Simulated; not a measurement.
# HfW2 (Fd-3m): breakdown of dispersion, smearing and cutoff terms, by script

Wanted for HfW2 (Fd-3m): a breakdown of dispersion, smearing and cutoff terms.

All numbers are computed with the Python package of the program. The levels of theory stand in the script.

### Step 1. The system

The structure is cubic, space group Fd-3m (No. 227). Conventional cell: a = 7.591 Å, b = 7.591 Å, c = 7.591 Å, α = 90.00°, β = 90.00°, γ = 90.00°. Around Hf (site symmetry -43m) lie 12 W at 3.15 Å and 4 Hf at 3.29 Å. Around W (site symmetry -3m) lie 6 W at 2.68 Å and 6 Hf at 3.15 Å.

No structure file is read: the coordinates are typed or built in the script.

### Step 2. The code

File terms_hfw2.py:

```python
"""Dispersion, smearing and cutoff parts of the energy of HfW2."""

import dft as az

cell = (
    az.Lattice.fcc(7.591)
    .space_group(227, origin_choice=1)
    .atom("Hf", [0.0, 0.0, 0.5])
    .atom("W", [0.125, 0.125, 0.125])
    .primitive()
)

calc = cell.calculation().kpoints(spacing=0.26).occupations("cold", width=0.05)
with_term = calc.functional("pbesol", dispersion="d3bj").basis(380).cutoff_correction(530).run(threads=1).report
without = calc.functional("pbesol").basis(380).run(threads=1).report
finer = calc.functional("pbesol").basis(530).run(threads=1).report
removed = az.free_energy_without(with_term, az.EnergyTerm.DISPERSION)
print(f"dispersion term            {with_term['components']['e_disp']:.5f} eV")
print(f"F less dispersion          {removed:.5f} eV, run without it {without['free_energy_ev']:.5f} eV")
print(f"F less smearing term       {az.free_energy_without(without, az.EnergyTerm.SMEARING):.5f} eV")
print(f"estimated gain to 530 eV   {with_term['cutoff_correction']['energy_ev']:.5f} eV, found {finer['free_energy_ev'] - without['free_energy_ev']:.5f} eV")
```

### Step 3. What the engine is handed

The engine receives this input (first run):

```yaml
crystal:
  lattice:
    bravais: fcc
    a: 7.591
  space_group: 227
  setting:
    origin_choice: 1
  atoms:
    - { symbol: Hf, position: [0.0, 0.0, 0.5] }
    - { symbol: W, position: [0.125, 0.125, 0.125] }
  reduce_to_primitive: true
basis:
  ecutwfc: 380.0
kpoints:
  mp_grid:
    kspacing: 0.26
hamiltonian:
  xc: pbesol
  dispersion: d3bj
scf:
  occupations:
    method: cold
    width: 0.05
output:
  cutoff_correction: 530.0
```

### Step 4. Launch

The run is started by

```bash
$ python terms_hfw2.py
```

Log:

```text
DeckWarning: basis.ecutwfc = 380 eV is below the records' recommended 420 eV, and the density's cutoff is lower with it unless basis.ecutrho_ratio is high enough to keep the records' density cutoff: compare with a run at a higher cutoff
dispersion term            -3.84653 eV
F less dispersion          -72223.19763 eV, run without it -72223.19763 eV
F less smearing term       -72223.19445 eV
estimated gain to 530 eV   -0.01186 eV, found -0.01181 eV
```

(Warnings from the package without file and line.)

It took 15 s on 1 thread of Arm Neoverse V2, shared host; peak memory 0.54 GiB.

### Step 5. Inputs of later runs

The engine's inputs for the other runs:

Run 2, against run 1:

```diff
@@ -19 +18,0 @@
-  dispersion: d3bj
@@ -24,2 +22,0 @@
-output:
-  cutoff_correction: 530.0
```

Run 3, against run 1:

```diff
@@ -13 +13 @@
-  ecutwfc: 380.0
+  ecutwfc: 530.0
@@ -19 +18,0 @@
-  dispersion: d3bj
@@ -24,2 +22,0 @@
-output:
-  cutoff_correction: 530.0
```

### Step 6. The engine's runs

One row for each of the 3 runs:

| run | cutoff (eV) | dispersion | energy (eV/atom) | SCF cycles | CPU time (s) |
| --- | --- | --- | --- | --- | --- |
| 1 | 380 | d3bj | -12037.8407 | 6 | 4.4 |
| 2 | 380 | not set | -12037.1996 | 6 | 3.6 |
| 3 | 530 | not set | -12037.2016 | 6 | 5.5 |

Energies are free energies F = E - TS of the smeared occupations. 

### Step 7. What came out

| quantity | value |
| --- | --- |
| dispersion term | -3.84653 eV |
| runs compared | 3 |

What this shows: All 3 runs converged. Reading the output:
- The cutoff lies under the one recommended for these potentials in some of the runs.
- No spin polarisation was allowed.
- For a metal this k-point mesh is coarse: on a finer one energies can move by several to tens of meV an atom and pressures by half a GPa or more, differences at one mesh by less.
- Spin-orbit coupling, which matters for elements this heavy, is left out.
